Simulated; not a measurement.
# Molecular dynamics of Tl$_{2}$Pd

The input (input.yaml):

```yaml
accuracy: low
crystal:
  lattice:
    - [6.822052, 0.0, 0.0]
    - [0.0, 6.822052, 0.0]
    - [0.0, 0.0, 5.842246]
  atoms:
    - { symbol: Tl, position: [0.1656, 0.6656, 0.0] }
    - { symbol: Tl, position: [0.3344, 0.1656, 0.0] }
    - { symbol: Tl, position: [0.3344, 0.8344, 0.5] }
    - { symbol: Tl, position: [0.1656, 0.3344, 0.5] }
    - { symbol: Pd, position: [0.0, 0.0, 0.25] }
    - { symbol: Pd, position: [0.0, 0.0, 0.75] }
    - { symbol: Tl, position: [0.6656, 0.1656, 0.5] }
    - { symbol: Tl, position: [0.8344, 0.6656, 0.5] }
    - { symbol: Tl, position: [0.8344, 0.3344, 0.0] }
    - { symbol: Tl, position: [0.6656, 0.8344, 0.0] }
    - { symbol: Pd, position: [0.5, 0.5, 0.75] }
    - { symbol: Pd, position: [0.5, 0.5, 0.25] }
basis:
  ecutwfc: 420.0
kpoints:
  mp_grid: { grid: [2, 2, 2] }
hamiltonian:
  xc: lda
scf:
  occupations: { method: fermi_dirac, width: 0.17 }
  lower_state_search: "off"
md:
  timestep: 4.5
  n_steps: 260
  ensemble: nve
  temperature: 4000.0
  initial_velocities: maxwell_boltzmann
  seed: 981283
```

Command:

```bash
$ dft run input.yaml --threads 2 --pin off --max-ram 5120MiB --backend cpu --events-out ev --progress --plain --runs-dir out
```

It starts from an unrelaxed structure (largest force component 0.08 eV/Å).

Output, in part (step lines):

```
md step     0: t =     0.00 fs  T =  4000.0 K  F+E_penalty+E_count = -116552.79653563 eV  E_kin = 5.687440 eV  conserved = -116547.10909567 eV  (8 SCF iters)
md step     1: t =     4.50 fs  T =  3986.5 K  F+E_penalty+E_count = -116552.77745801 eV  E_kin = 5.668271 eV  conserved = -116547.10918674 eV  (8 SCF iters)
md step     2: t =     9.00 fs  T =  3952.7 K  F+E_penalty+E_count = -116552.72943947 eV  E_kin = 5.620131 eV  conserved = -116547.10930848 eV  (8 SCF iters)
md step     3: t =    13.50 fs  T =  3897.6 K  F+E_penalty+E_count = -116552.65122506 eV  E_kin = 5.541787 eV  conserved = -116547.10943777 eV  (8 SCF iters)
md step     4: t =    18.00 fs  T =  3820.4 K  F+E_penalty+E_count = -116552.54167681 eV  E_kin = 5.432136 eV  conserved = -116547.10954091 eV  (8 SCF iters)
md step     5: t =    22.50 fs  T =  3720.9 K  F+E_penalty+E_count = -116552.40023844 eV  E_kin = 5.290658 eV  conserved = -116547.10958077 eV  (6 SCF iters)
md step     6: t =    27.00 fs  T =  3599.5 K  F+E_penalty+E_count = -116552.22751813 eV  E_kin = 5.118007 eV  conserved = -116547.10951157 eV  (4 SCF iters)
md step     7: t =    31.50 fs  T =  3457.9 K  F+E_penalty+E_count = -116552.02593330 eV  E_kin = 4.916648 eV  conserved = -116547.10928518 eV  (4 SCF iters)
[... lines left out ...]
md step   259: t =  1165.50 fs  T =  2079.2 K  F+E_penalty+E_count = -116550.06681826 eV  E_kin = 2.956270 eV  conserved = -116547.11054851 eV  (4 SCF iters)
md step   260: t =  1170.00 fs  T =  2026.7 K  F+E_penalty+E_count = -116549.99153482 eV  E_kin = 2.881658 eV  conserved = -116547.10987707 eV  (9 SCF iters)
```

The steps, from the saved trajectory:

| time (fs) | T (K) | potential energy less start (eV) | conserved less start (meV/atom) |
| --- | --- | --- | --- |
| 0 | 4000 | 0.000 | 0.00 |
| 36 | 3299 | 0.996 | 0.02 |
| 72 | 2245 | 2.499 | 0.32 |
| 108 | 2359 | 2.333 | 0.01 |
| 144 | 2018 | 2.820 | 0.10 |
| 180 | 1453 | 3.622 | 0.10 |
| 216 | 1330 | 3.798 | 0.19 |
| 252 | 1677 | 3.303 | -0.06 |
| 288 | 1069 | 4.171 | 0.25 |
| 324 | 1346 | 3.775 | 0.08 |
| 360 | 1856 | 3.050 | 0.12 |
| 396 | 2143 | 2.639 | -0.08 |
| 432 | 1857 | 3.050 | 0.21 |
| 468 | 1985 | 2.864 | 0.01 |
| 504 | 2103 | 2.698 | 0.03 |
| 540 | 2294 | 2.427 | 0.06 |
| 576 | 2284 | 2.440 | 0.04 |
| 612 | 2287 | 2.437 | 0.10 |
| 648 | 2469 | 2.175 | -0.13 |
| 684 | 2110 | 2.689 | 0.15 |
| 720 | 2056 | 2.763 | 0.00 |
| 756 | 1858 | 3.045 | -0.04 |
| 792 | 1937 | 2.935 | 0.06 |
| 828 | 2122 | 2.671 | 0.03 |
| 864 | 2008 | 2.833 | 0.11 |
| 900 | 2527 | 2.092 | -0.23 |
| 936 | 1935 | 2.939 | 0.23 |
| 972 | 1940 | 2.929 | 0.01 |
| 1008 | 1970 | 2.887 | 0.05 |
| 1044 | 2002 | 2.842 | 0.12 |
| 1080 | 2540 | 2.074 | -0.12 |
| 1116 | 2112 | 2.687 | 0.19 |
| 1152 | 2114 | 2.680 | -0.09 |

All steps were run. The conserved energy stayed within 0.34 meV per atom of its start (net change -0.065 meV per atom), so the integration is sound. Over the second half the temperature averaged 0.53 of the 4000 K drawn at the start: a run that starts near a minimum puts about half its kinetic energy into the potential. A run of 1.2 ps of so small a system gives no equilibrium averages. Limits of this set-up: coarse k mesh, low accuracy level.

Mean squared displacements from the first frame to the last, about the centre of mass: Tl 4.70 Å², Pd 1.05 Å².

Last frame:

```xyz
12
Lattice="6.8221 0.0000 0.0000 0.0000 6.8221 0.0000 0.0000 0.0000 5.8422" Properties=species:S:1:pos:R:3
Tl 1.699 4.042 0.759
Tl 1.481 3.716 -2.351
Tl 1.614 7.608 2.689
Tl 2.534 0.497 -0.157
Pd -0.288 -1.240 2.305
Pd 0.169 -0.559 4.787
Tl 5.050 0.907 3.826
Tl 4.812 4.437 3.856
Tl 5.926 2.047 0.673
Tl 4.115 5.540 1.112
Pd 3.413 2.909 5.016
Pd 3.636 2.819 2.028
```

Time of the run: 19 min on 2 threads of Intel(R) Xeon(R) Platinum 8259CL CPU @ 2.50GHz (Skylake/Cascade Lake) (shared host), peak memory 0.87 GiB.
